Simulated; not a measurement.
# SiO2: S on a O site

Aim: put S on a O site into a supercell of SiO2 (P4_32_12 host), relax it, and see where its spin, its levels and any extra charge sit.

Program: an electronic-structure code. Level of theory: DFT PBE, scalar-relativistic, plane waves, PAW. These are calculated values, not measurements.

## Step 1: The structure to begin with

The structure is tetragonal, space group P4_32_12 (No. 96). Conventional cell: a = 4.933 Å, b = 4.933 Å, c = 6.465 Å, α = 90.00°, β = 90.00°, γ = 90.00°. Si (site symmetry 2) is surrounded by 4 O at 1.62 Å. O (site symmetry 1) has 2 Si at 1.62 Å in its first shell of neighbours.

As a file:

```cif
data_structure
_symmetry_space_group_name_H-M 'P 1'
_symmetry_Int_Tables_number 1
_cell_length_a 9.5109
_cell_length_b 9.5109
_cell_length_c 9.5109
_cell_angle_alpha 117.515
_cell_angle_beta 117.515
_cell_angle_gamma 94.360
_cell_volume 629.22
loop_
_atom_site_label
_atom_site_type_symbol
_atom_site_fract_x
_atom_site_fract_y
_atom_site_fract_z
_atom_site_occupancy
Si1 Si 0.65885 0.15885 0.31771 1
Si2 Si 0.15885 0.65885 0.31771 1
Si3 Si 0.15885 0.15885 0.81771 1
Si4 Si 0.65885 0.65885 0.81771 1
Si5 Si 0.78385 0.46615 0.00000 1
Si6 Si 0.28385 0.96615 0.00000 1
Si7 Si 0.28385 0.46615 0.50000 1
Si8 Si 0.78385 0.96615 0.50000 1
Si9 Si 0.09115 0.09115 0.18230 1
Si10 Si 0.59115 0.59115 0.18230 1
Si11 Si 0.59115 0.09115 0.68229 1
Si12 Si 0.09115 0.59115 0.68229 1
Si13 Si 0.71615 0.03385 0.00000 1
Si14 Si 0.21615 0.53385 0.00000 1
Si15 Si 0.21615 0.03385 0.50000 1
Si16 Si 0.71615 0.53385 0.50000 1
O1 O 0.08325 0.03513 0.31645 1
O2 O 0.58325 0.53514 0.31645 1
O3 O 0.58325 0.03513 0.81646 1
O4 O 0.08325 0.53514 0.81646 1
O5 O 0.66014 0.34368 0.45188 1
O6 O 0.16013 0.84368 0.45188 1
O7 O 0.16013 0.34368 0.95188 1
O8 O 0.66014 0.84368 0.95188 1
O9 O 0.46868 0.01680 0.18355 1
O10 O 0.96868 0.51680 0.18355 1
O11 O 0.96868 0.01680 0.68354 1
O12 O 0.46868 0.51680 0.68354 1
O13 O 0.64180 0.45825 0.04811 1
O14 O 0.14180 0.95825 0.04811 1
O15 O 0.14180 0.45825 0.54812 1
O16 O 0.64180 0.95825 0.54812 1
O17 O 0.79175 0.10820 0.45188 1
O18 O 0.29175 0.60820 0.45188 1
O19 O 0.29175 0.10820 0.95188 1
O20 O 0.79175 0.60820 0.95188 1
O21 O 0.71486 0.16675 0.18355 1
O22 O 0.21487 0.66675 0.18355 1
O23 O 0.21487 0.16675 0.68354 1
O24 O 0.71486 0.66675 0.68354 1
O25 O 0.90632 0.08987 0.04811 1
O26 O 0.40632 0.58986 0.04811 1
O27 O 0.40632 0.08987 0.54812 1
O28 O 0.90632 0.58986 0.54812 1
O29 O 0.23320 0.28132 0.31645 1
O30 O 0.73320 0.78132 0.31645 1
O31 O 0.73320 0.28132 0.81646 1
O32 O 0.23320 0.78132 0.81646 1
```

The runs take a perfect supercell of 48 atoms; the defect goes to fractional position (0.083, 0.035, 0.317).

## Step 2: The perfect supercell

input.yaml reads:

```yaml
crystal:
  lattice:
    - [-4.9329, 4.9329, 6.4645]
    - [4.9329, -4.9329, 6.4645]
    - [4.9329, 4.9329, -6.4645]
  atoms:
    - { symbol: Si, position: [0.658853, 0.158852, 0.317705] }
    - { symbol: Si, position: [0.158852, 0.658853, 0.317705] }
    - { symbol: Si, position: [0.158852, 0.158852, 0.817705] }
    - { symbol: Si, position: [0.658853, 0.658853, 0.817705] }
    - { symbol: Si, position: [0.783853, 0.466148, 0.0] }
    - { symbol: Si, position: [0.283852, 0.966147, 0.0] }
    - { symbol: Si, position: [0.283852, 0.466148, 0.5] }
    - { symbol: Si, position: [0.783853, 0.966147, 0.5] }
    - { symbol: Si, position: [0.091148, 0.091148, 0.182295] }
    - { symbol: Si, position: [0.591148, 0.591148, 0.182295] }
    - { symbol: Si, position: [0.591148, 0.091148, 0.682295] }
    - { symbol: Si, position: [0.091148, 0.591148, 0.682295] }
    - { symbol: Si, position: [0.716147, 0.033853, 0.0] }
    - { symbol: Si, position: [0.216148, 0.533853, 0.0] }
    - { symbol: Si, position: [0.216148, 0.033853, 0.5] }
    - { symbol: Si, position: [0.716147, 0.533853, 0.5] }
    - { symbol: O, position: [0.08325, 0.035135, 0.316455] }
    - { symbol: O, position: [0.58325, 0.535135, 0.316455] }
    - { symbol: O, position: [0.58325, 0.035135, 0.816455] }
    - { symbol: O, position: [0.08325, 0.535135, 0.816455] }
    - { symbol: O, position: [0.660135, 0.34368, 0.451885] }
    - { symbol: O, position: [0.160135, 0.84368, 0.451885] }
    - { symbol: O, position: [0.160135, 0.34368, 0.951885] }
    - { symbol: O, position: [0.660135, 0.84368, 0.951885] }
    - { symbol: O, position: [0.46868, 0.016795, 0.183545] }
    - { symbol: O, position: [0.96868, 0.516795, 0.183545] }
    - { symbol: O, position: [0.96868, 0.016795, 0.683545] }
    - { symbol: O, position: [0.46868, 0.516795, 0.683545] }
    - { symbol: O, position: [0.641795, 0.45825, 0.048115] }
    - { symbol: O, position: [0.141795, 0.95825, 0.048115] }
    - { symbol: O, position: [0.141795, 0.45825, 0.548115] }
    - { symbol: O, position: [0.641795, 0.95825, 0.548115] }
    - { symbol: O, position: [0.79175, 0.108205, 0.451885] }
    - { symbol: O, position: [0.29175, 0.608205, 0.451885] }
    - { symbol: O, position: [0.29175, 0.108205, 0.951885] }
    - { symbol: O, position: [0.79175, 0.608205, 0.951885] }
    - { symbol: O, position: [0.714865, 0.16675, 0.183545] }
    - { symbol: O, position: [0.214865, 0.66675, 0.183545] }
    - { symbol: O, position: [0.214865, 0.16675, 0.683545] }
    - { symbol: O, position: [0.714865, 0.66675, 0.683545] }
    - { symbol: O, position: [0.90632, 0.089865, 0.048115] }
    - { symbol: O, position: [0.40632, 0.589865, 0.048115] }
    - { symbol: O, position: [0.40632, 0.089865, 0.548115] }
    - { symbol: O, position: [0.90632, 0.589865, 0.548115] }
    - { symbol: O, position: [0.233205, 0.28132, 0.316455] }
    - { symbol: O, position: [0.733205, 0.78132, 0.316455] }
    - { symbol: O, position: [0.733205, 0.28132, 0.816455] }
    - { symbol: O, position: [0.233205, 0.78132, 0.816455] }
basis:
  ecutwfc: 420
  fft_grid_basis: typed
kpoints:
  mp_grid: { grid: [2, 2, 2] }
hamiltonian:
  xc: pbe
  pseudopotentials: { kind: paw }
scf:
  occupations: { method: gaussian, width: 0.05 }
output:
  forces: true
  stress: false
  eigenvalues: true
  bader: false
  write_density: true
  volumetric_format: npy
```

The run is started by

```
$ dft run input.yaml --threads 4 --pin off --max-ram 10240MiB --backend cpu --events-out ev --progress --plain --runs-dir out
```

The program printed, shortened:

```text
Warning: the atoms were moved onto the symmetric positions of the space group found under crystal.symmetry.tolerance 1.0e-5 (fractional; no operation is sought that the atoms, as they stand in a round, miss by more than twice it, and no atom is moved by as much as it), and the run uses [...]
Warning: RAYON_NUM_THREADS=4 ignored (pool sized by the plan → 4); use --threads N
[...]
Pseudopotentials: kind: paw
Pseudopotential: Si, paw, valence charge 4, recommended cutoff 420 eV (normal), Si.paw
Pseudopotential: O, paw, valence charge 6, recommended cutoff 420 eV (normal), O.paw
Functional definition: PBE
[...]
Crystal: 48 atoms, lattice volume = 629.216 Å³
Basis set: ecut = 420 eV, 12345 PW (Γ), exchange–correlation on 128×128×128 points (8 copies of the dense FFT grid, shifted against one another)
[...]
k-points: 4 of 8
[...]
SCF iter   1: F=—  HF=-28384.418584 eV  |F-HF|=—  |Δ(HF+E_count)|=         —  Δρ=1.17e-3  dr2=2.31e-3  ethr=1.77e-3  ⟨swp⟩=6.0  Hψ=3325  notcnv=0  defer=81
[...]
SCF iter   6: F=-28384.442206 eV  HF=-28384.442206 eV  |F-HF|=5.36e-8  |Δ(HF+E_count)|=   3.35e-6  Δρ=3.65e-6  dr2=6.84e-8  ethr=3.91e-11  ⟨swp⟩=10.8  Hψ=3118  notcnv=0
[...]
SCF converged after 6 iterations
Free energy (F): -28384.442206 eV
[...]
E sigma→0 (E₀):  -28384.442206 eV
Fermi energy:    5.081866 eV
[...]
--- Forces (eV/Å), atoms counted from 1 ---
  atom   1  Si    -0.02399678    -0.02399678     0.00000000
  atom   2  Si    -0.02399678    -0.02399678    -0.00000000
  atom   3  Si    -0.02399678    -0.02399678    -0.00000000
  atom   4  Si    -0.02399678    -0.02399678     0.00000000
  atom   5  Si     0.02399678    -0.02399678     0.00000000
  atom   6  Si     0.02399678    -0.02399678     0.00000000
  atom   7  Si     0.02399678    -0.02399678    -0.00000000
  atom   8  Si     0.02399678    -0.02399678     0.00000000
[...]
--- Band table (eV) ---
[...]
```

Wall time 7.3 s (4 threads of Arm Neoverse V1, shared host); peak memory 2.2 GiB.

## Step 3: Relaxing the defect cell

Atoms within 3.2 Å of the site are nudged at random by about 0.03 Å, and the nearest get small starting moments, so that symmetry and spin can break.

input.yaml: that of step 2 with these lines changed.

```diff
@@ -14,3 +14,3 @@
     - { symbol: Si, position: [0.783853, 0.966147, 0.5] }
-    - { symbol: Si, position: [0.091148, 0.091148, 0.182295] }
+    - { symbol: Si, position: [0.0948378609, 0.0882473378, 0.1792985852], spin: 0.5 }
     - { symbol: Si, position: [0.591148, 0.591148, 0.182295] }
@@ -20,5 +20,5 @@
     - { symbol: Si, position: [0.216148, 0.533853, 0.0] }
-    - { symbol: Si, position: [0.216148, 0.033853, 0.5] }
+    - { symbol: Si, position: [0.2150042126, 0.0385546694, 0.5066597056], spin: 0.5 }
     - { symbol: Si, position: [0.716147, 0.533853, 0.5] }
-    - { symbol: O, position: [0.08325, 0.035135, 0.316455] }
+    - { symbol: S, position: [0.0835841959, 0.0353175386, 0.3184530178], spin: 0.5 }
     - { symbol: O, position: [0.58325, 0.535135, 0.316455] }
@@ -27,3 +27,3 @@
     - { symbol: O, position: [0.660135, 0.34368, 0.451885] }
-    - { symbol: O, position: [0.160135, 0.84368, 0.451885] }
+    - { symbol: O, position: [0.1594190891, 0.8406540038, 0.4507410856], spin: 0.5 }
     - { symbol: O, position: [0.160135, 0.34368, 0.951885] }
@@ -35,3 +35,3 @@
     - { symbol: O, position: [0.641795, 0.45825, 0.048115] }
-    - { symbol: O, position: [0.141795, 0.95825, 0.048115] }
+    - { symbol: O, position: [0.1368224863, 0.9573472296, 0.0489680865], spin: 0.5 }
     - { symbol: O, position: [0.141795, 0.45825, 0.548115] }
@@ -44,9 +44,9 @@
     - { symbol: O, position: [0.214865, 0.66675, 0.183545] }
-    - { symbol: O, position: [0.214865, 0.16675, 0.683545] }
+    - { symbol: O, position: [0.2116696186, 0.1663108179, 0.6779947543], spin: 0.5 }
     - { symbol: O, position: [0.714865, 0.66675, 0.683545] }
-    - { symbol: O, position: [0.90632, 0.089865, 0.048115] }
+    - { symbol: O, position: [0.9113823302, 0.0910114514, 0.0471035856], spin: 0.5 }
     - { symbol: O, position: [0.40632, 0.589865, 0.048115] }
-    - { symbol: O, position: [0.40632, 0.089865, 0.548115] }
+    - { symbol: O, position: [0.4067384457, 0.0902914425, 0.5507755572], spin: 0.5 }
     - { symbol: O, position: [0.90632, 0.589865, 0.548115] }
-    - { symbol: O, position: [0.233205, 0.28132, 0.316455] }
+    - { symbol: O, position: [0.2358106023, 0.2786847988, 0.3119087933], spin: 0.5 }
     - { symbol: O, position: [0.733205, 0.78132, 0.316455] }
@@ -54,2 +54,4 @@
     - { symbol: O, position: [0.233205, 0.78132, 0.816455] }
+magnetization:
+  spin_polarized: true
 basis:
@@ -67,5 +69,10 @@
   stress: false
-  eigenvalues: true
+  eigenvalues: false
   bader: false
-  write_density: true
+  write_density: false
   volumetric_format: npy
+  populations: true
+relax:
+  adjacent_minimum: "off"
+  max_steps: 30
+  f_tol: 0.05
```

The run is started by

```
$ dft run input.yaml --threads 4 --pin off --max-ram 10240MiB --backend cpu --events-out ev --progress --plain --runs-dir out
```

The program printed:

```text
settings of this run that can trade accuracy for cost: output.eigenvalues: false. Do not mix this run's numbers with those of runs without the same settings; the input reference describes each key
Warning: RAYON_NUM_THREADS=4 ignored (pool sized by the plan → 4); use --threads N
Engine: dft, aarch64-unknown-linux-gnu
[... 2 set-up lines as earlier in the session ...]
Pseudopotential: S, paw, valence charge 6, recommended cutoff 420 eV (normal), S.paw
[... 2 set-up lines as earlier in the session ...]
  parameter kappa = 0.804
  parameter beta = 0.06672455060314922
  exchange = pbe_x(kappa = kappa, mu = beta*pi^2/3)
  correlation = pbe_c(beta = beta)
Crystal: 48 atoms, lattice volume = 629.216 Å³
Basis set: ecut = 420 eV, 12345 PW (Γ), exchange–correlation on 128×128×128 points (8 copies of the dense FFT grid, shifted against one another)
Bands: 179, of which v1, the nominal top of the filled ones, is band 128 counted from 1 (127 counted from 0)
Symmetry: 1 space group operations
Space group: P1 (ITA 1), of the structure as read, at distance tolerance 8.6e-5 Å
Magnetic group: BNS 1.1 (UNI 1), of the structure as read, at distance tolerance 8.6e-5 Å
k-points: 8
Non-local potential: Si, projectors of the file, l = 0: 2, l = 1: 2, l = 2: 2
Non-local potential: S, projectors of the file, l = 0: 2, l = 1: 2, l = 2: 2
Non-local potential: O, projectors of the file, l = 0: 2, l = 1: 2, l = 2: 1
PAW form: soft (Blöchl's): semilocal exchange-correlation on the pseudo side does not see the compensation charge
PAW one-centre angular grid: Si, 110 points (default); XC on 64 Gauss nodes
PAW one-centre angular grid: S, 110 points (default); XC on 64 Gauss nodes
PAW one-centre angular grid: O, 110 points (default); XC on 64 Gauss nodes
Initial density: superposition of atomic densities (chi_scale 0.1, normalization cell, long waves kept (reshape's long-wave potential 0.21 eV rms))
Starting moments: Σ|m| = 4.5 μB on 9 of 48 sites
Initial wavefunctions: pseudopotential atomic-orbital guess
Functional: x = pbe(κ = 0.804, μ = 0.2195149727645171), c = pbe(β = 0.06672455060314922)
SCF iter   1: F=—  HF=-28735.954961 eV  |F-HF|=—  |Δ(HF+E_count)|=         —  Δρ=6.99e-2 (↑5.89e-2 ↓6.99e-2)  dr2=9.17e1  dr2_m=1.38e0  M=0.000 μB ∫|m|=0.436 μB  β_m=0.30  ethr=3.10e-3  ⟨swp⟩=7.8  Hψ=14267  notcnv=0  defer=261
preconditioner: auto → Resta (q_TF=auto, 2.349 Å⁻¹)  ε∞=2.8  [insulator: Δε(μ)=6.720 eV  Ē_g=17.813 eV  σ=0.050 eV  W_gap=1.00  n_scr=152 (ndim 8)  ℏωp=23.7 eV  f_vac=0.033  D(μ)=0.00/eV (n_scr^D=0)  ε∞_Penn≈2.8]
spin=Collinear: Resta preconditioning applied to the charge; magnetization (m = ρ↑ − ρ↓) channel mixes plain (no charge-response kernel on spin).
SCF iter   2: F=—  HF=-28713.950531 eV  |F-HF|=—  |Δ(HF+E_count)|=    2.20e1  Δρ=3.44e-2 (↑2.82e-2 ↓3.44e-2)  dr2=2.10e1  dr2_m=7.07e-1  M=0.000 μB ∫|m|=0.343 μB  β_m=0.30  ethr=3.10e-3  ⟨swp⟩=3.0  Hψ=5527  notcnv=0  defer=722
SCF iter   3: F=—  HF=-28709.291472 eV  |F-HF|=—  |Δ(HF+E_count)|=    4.66e0  Δρ=1.78e-2 (↑1.78e-2 ↓1.72e-2)  dr2=2.91e0  dr2_m=3.68e-1  M=0.000 μB ∫|m|=0.278 μB  β_m=0.30  ethr=3.10e-3  ⟨swp⟩=3.1  Hψ=4470  notcnv=0  defer=722
SCF iter   4: F=—  HF=-28709.243434 eV  |F-HF|=—  |Δ(HF+E_count)|=   4.80e-2  Δρ=6.20e-3 (↑6.12e-3 ↓6.20e-3)  dr2=1.28e-1  dr2_m=1.91e-1  M=0.000 μB ∫|m|=0.216 μB  β_m=0.30  ethr=1.14e-3  ⟨swp⟩=3.3  Hψ=5062  notcnv=0  defer=705
SCF iter   5: F=—  HF=-28709.315679 eV  |F-HF|=—  |Δ(HF+E_count)|=   7.22e-2  Δρ=4.61e-3 (↑4.61e-3 ↓4.31e-3)  dr2=5.43e-2  dr2_m=1.02e-1  M=0.000 μB ∫|m|=0.171 μB  β_m=0.30  ethr=5.01e-5  ⟨swp⟩=2.4  Hψ=3041  notcnv=0  defer=705
SCF iter   6: F=—  HF=-28709.369023 eV  |F-HF|=—  |Δ(HF+E_count)|=   5.33e-2  Δρ=3.14e-3 (↑3.14e-3 ↓3.08e-3)  dr2=3.83e-3  dr2_m=5.46e-2  M=0.000 μB ∫|m|=0.130 μB  β_m=0.30  ethr=2.12e-5  ⟨swp⟩=2.1  Hψ=4528  notcnv=0  defer=705
[... 113 lines left out ...]
    - { symbol: O, position: [0.5779083817523238, 0.04901567322561931, 0.8200008780108958] }
    - { symbol: O, position: [0.08236439344885374, 0.5388812007511753, 0.8163889118406886] }
    - { symbol: O, position: [0.6441794543030167, 0.3406690375285487, 0.43710855048832375] }
    - { symbol: O, position: [0.21553294327714007, 0.8447889031579876, 0.5004321145293036] }
    - { symbol: O, position: [0.165117825445352, 0.35165334239387724, 0.9561402230469422] }
    - { symbol: O, position: [0.6447656708330392, 0.8377683655997878, 0.9315787195798211] }
    - { symbol: O, position: [0.4631587126412394, 0.0073240904015837716, 0.18393778134587388] }
    - { symbol: O, position: [0.9734423643254172, 0.538982026709162, 0.19170231839970195] }
    - { symbol: O, position: [0.9802004061547211, 0.022983755654402693, 0.6803227313890822] }
    - { symbol: O, position: [0.4650266762930916, 0.5070960759063692, 0.6776833598644688] }
    - { symbol: O, position: [0.6453915549462967, 0.469900007265196, 0.044821104170531034] }
    - { symbol: O, position: [0.12900078975013052, 0.940285335891476, 0.04130274503880316] }
    - { symbol: O, position: [0.1386575757651351, 0.4602955122555738, 0.5443855458348553] }
    - { symbol: O, position: [0.6548076453325391, 0.9628750783499862, 0.5651119332786346] }
    - { symbol: O, position: [0.7871916721418786, 0.1217737664205451, 0.463851804666666] }
    - { symbol: O, position: [0.2916796411370526, 0.5748073805285377, 0.4214257722790544] }
    - { symbol: O, position: [0.29032864262059005, 0.11996001584073157, 0.979829033402581] }
    - { symbol: O, position: [0.7919680233509419, 0.6097086363712927, 0.9364791471915721] }
    - { symbol: O, position: [0.7096541523893767, 0.15946194382023968, 0.17955258561623652] }
    - { symbol: O, position: [0.22411078634773113, 0.6764794854649357, 0.18843706040749947] }
    - { symbol: O, position: [0.261026311168898, 0.17456815596137898, 0.725621462144995] }
    - { symbol: O, position: [0.7027591462685494, 0.6660961960896294, 0.6664882733794242] }
    - { symbol: O, position: [0.8971760471550654, 0.08703507204477062, 0.031364700292810965] }
    - { symbol: O, position: [0.4085250531239899, 0.5984615235124054, 0.0426887154161132] }
    - { symbol: O, position: [0.41512268918512346, 0.09713671879072414, 0.5456887361275814] }
    - { symbol: O, position: [0.901318132917717, 0.5859483913571925, 0.5407229400842408] }
    - { symbol: O, position: [0.2279517547825084, 0.2587157423684294, 0.3196713259534643] }
    - { symbol: O, position: [0.7351920076699959, 0.7912499470168333, 0.3198573729066637] }
    - { symbol: O, position: [0.7462600887959173, 0.2903720079233381, 0.824603075636539] }
    - { symbol: O, position: [0.22836850279421134, 0.785430294112195, 0.8118168423920711] }
--- Löwdin populations: 48 sites ---
  site symbol       q [e]    m [muB]
     0     Si      2.2127    -0.0000
     1     Si      2.2174    -0.0000
     2     Si      2.2120    -0.0000
     3     Si      2.2181     0.0000
     4     Si      2.2107    -0.0000
     5     Si      2.2173    -0.0000
     6     Si      2.2070    -0.0000
     7     Si      2.2191    -0.0000
     8     Si      2.4482    -0.0000
     9     Si      2.2113    -0.0000
    10     Si      2.2208     0.0000
    11     Si      2.2106     0.0000
    12     Si      2.2269    -0.0000
    13     Si      2.2154    -0.0000
    14     Si      2.4560     0.0000
    15     Si      2.2093    -0.0000
    16      S      6.2924     0.0000
    17      O      6.7840     0.0000
    18      O      6.7810    -0.0000
    19      O      6.7822    -0.0000
    20      O      6.7838     0.0000
    21      O      6.7758     0.0000
    22      O      6.7829    -0.0000
    23      O      6.7841    -0.0000
    24      O      6.7809     0.0000
    25      O      6.7850    -0.0000
    26      O      6.7861     0.0000
    27      O      6.7815    -0.0000
    28      O      6.7842    -0.0000
    29      O      6.7767     0.0000
    30      O      6.7850     0.0000
    31      O      6.7807     0.0000
    32      O      6.7836     0.0000
    33      O      6.7860     0.0000
    34      O      6.7849     0.0000
    35      O      6.7833     0.0000
    36      O      6.7836    -0.0000
    37      O      6.7821    -0.0000
    38      O      6.7762    -0.0000
    39      O      6.7831     0.0000
    40      O      6.7778     0.0000
    41      O      6.7824     0.0000
    42      O      6.7668    -0.0000
    43      O      6.7844     0.0000
    44      O      6.7757     0.0000
    45      O      6.7863     0.0000
    46      O      6.7809     0.0000
    47      O      6.7807     0.0000
  spilling = 0.013917 (of n_electrons = 256.000000)
settings of this run that can trade accuracy for cost: output.eigenvalues: false. Do not mix this run's numbers with those of runs without the same settings; the input reference describes each key
```

Wall time 4 min (4 threads of Arm Neoverse V1, shared host); peak memory 3.1 GiB.

```tsv
step	energy from step 1 (eV)	largest force component (eV/Å)
1	0.000	21.368
2	-6.290	5.166
3	-7.543	1.858
4	-7.955	0.716
5	-8.082	1.006
6	-8.145	0.434
7	-8.162	0.036
8	-8.162	0.036
```

(Continued in part 2 of 4.)
